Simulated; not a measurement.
# WO2F2 (singlet): geometry optimisation

Aim: relax a generated start of WO2F2 (singlet) and see which bonds hold.

Method: RKS PBE0/def2-TZVP; program: unnamed code, Gaussian basis.

### Step 1. The starting structure

5 atoms, charge 0, spin multiplicity 1.

Atoms are counted from 1 here; the program's logs count them from 0.

Bond lengths: W1–O2 1.685 Å, W1–O3 1.685 Å, W1–F4 1.838 Å, W1–F5 1.838 Å. Angles: O2–W1–O3 114.0°, O2–W1–F4 110.3°, O2–W1–F5 110.4°, O3–W1–F4 110.3°, O3–W1–F5 110.4°, F4–W1–F5 100.8°.

The start was built by rule and, where that kept it together, relaxed with GFN2-xTB. Sticks and bond lists go by distance. No spin-orbit coupling is included. Elements past krypton take def2 core potentials. 

### Step 2. The run

in.yaml reads:

```yaml
crystal:
  periodic: [false, false, false]
  atoms:
    - {symbol: W, position_ang: [0.000213, 0.000117, 0.059796]}
    - {symbol: O, position_ang: [0.998774, 1.005231, 0.971298]}
    - {symbol: O, position_ang: [-0.997883, -0.995358, 0.982319]}
    - {symbol: F, position_ang: [-1.003363, 0.995251, -1.114566]}
    - {symbol: F, position_ang: [1.000550, -1.004694, -1.109284]}
basis:
  gaussian: {orbitals: def2-TZVP}
hamiltonian: {xc: pbe0}
relax: {f_tol: 0.004, max_steps: 80}
```

Command:

```bash
$ dft run in.yaml --threads 1 --pin off --events-out ev --progress --plain --max-ram 2176MiB
```

The log of the run, cut to the lines that bear on the results:

```text
Functional definition: PBE0
  name "PBE0"
  cite "Adamo & Barone, J. Chem. Phys. 110, 6158 (1999) doi:10.1063/1.478522"
  cite "Perdew, Burke & Ernzerhof, Phys. Rev. Lett. 77, 3865 (1996) doi:10.1103/PhysRevLett.77.3865"
  parent pbe
[...]
1014 factors; their error is unknown
[...]
mean field -11353.74139376 eV, -417.2423003782 hartree, gradient 2.7e-5 eV, S^2 0.000000; 0 other end points of the search recorded, 0 dependent functions left out
[...]
reference -11353.74142235 eV, -417.2423014292 hartree; 24, 24 occupied and 140, 140 virtual orbitals, 1014 factors
relax step   1: F+E_penalty+E_count = -11353.74139376 eV  Δ(F+E_penalty+E_count) = +0.000e0 eV  max|allowed force component| = 2.361e0 eV/Å  Δτ_max = 0.0000 Å  (33 SCF iters, accepted)
[...]
relax step   4: F+E_penalty+E_count = -11353.90482954 eV  Δ(F+E_penalty+E_count) = -5.210e-4 eV  max|allowed force component| = 5.384e-3 eV/Å  Δτ_max = 0.0070 Å  (35 SCF iters, accepted)
[...]
relax step   5: F+E_penalty+E_count = -11353.90483384 eV  Δ(F+E_penalty+E_count) = -4.294e-6 eV  max|allowed force component| = 1.130e-3 eV/Å  Δτ_max = 0.0005 Å  (36 SCF iters, accepted)
1014 factors; their error is unknown
[...]
mean field -11353.90483384 eV, -417.2483066904 hartree, gradient 1.5e-5 eV, S^2 0.000000; 1 other end points of the search recorded, 0 dependent functions left out
[...]
reference -11353.90486239 eV, -417.2483077397 hartree; 24, 24 occupied and 140, 140 virtual orbitals, 1014 factors
Total energy: -11353.90486239 eV, -417.2483077397 hartree
Atom 0 at    -0.000337     0.000120    -0.039339 Å, force     0.000022    -0.000015     0.001130 eV/Å
Atom 1 at     0.960549     0.966113     0.965187 Å, force    -0.000730    -0.000725    -0.000419 eV/Å
Atom 2 at    -0.958875    -0.957091     0.975782 Å, force     0.000721     0.000729    -0.000427 eV/Å
Atom 3 at    -1.095061     1.087072    -1.059499 Å, force     0.000076    -0.000077    -0.000144 eV/Å
Atom 4 at     1.092015    -1.095667    -1.052568 Å, force    -0.000089     0.000088    -0.000140 eV/Å
Dipole moment:    -0.000408    -0.001533    -0.352299 e Å
```

Wall time 36 s (1 thread of Arm Neoverse V2, shared host); peak memory 0.31 GiB.

Step by step:

```csv
step,energy from step 1 (eV),largest force component (eV/Å)
1,0.0000,2.3613
2,-0.1545,0.3809
3,-0.1629,0.1971
4,-0.1634,0.0054
5,-0.1634,0.0011
```

Bonds that changed most:

```csv
bond,before (Å),after (Å),change (Å)
W1–F4,1.838,1.849,+0.012
W1–F5,1.838,1.849,+0.012
W1–O3,1.685,1.693,+0.008
W1–O2,1.685,1.693,+0.008
```

Mulliken charges at the end point, from the report:

```csv
atom,value (e)
W1,1.66
O2,-0.46
O3,-0.46
F4,-0.37
F5,-0.37
```

At the end: Bond lengths: W1–O2 1.693 Å, W1–O3 1.693 Å, W1–F4 1.849 Å, W1–F5 1.849 Å. Angles: O2–W1–O3 106.8°, O2–W1–F4 109.1°, O2–W1–F5 109.1°, O3–W1–F4 109.1°, O3–W1–F5 109.1°, F4–W1–F5 113.3°.

### Step 3. Outcome

| quantity | value |
| --- | --- |
| steps | 5 |
| energy gained | 0.163 eV |
| shift from the start (rms) | 0.105 Å |
| total energy | -11353.9049 eV |
| dipole moment | 1.69 D |

The bonds of the start are those of the end. W1–F4 went from 1.838 to 1.849 Å. No vibrations were run, so this is a stationary point, not a proven minimum, and this spin need not be the ground state's.
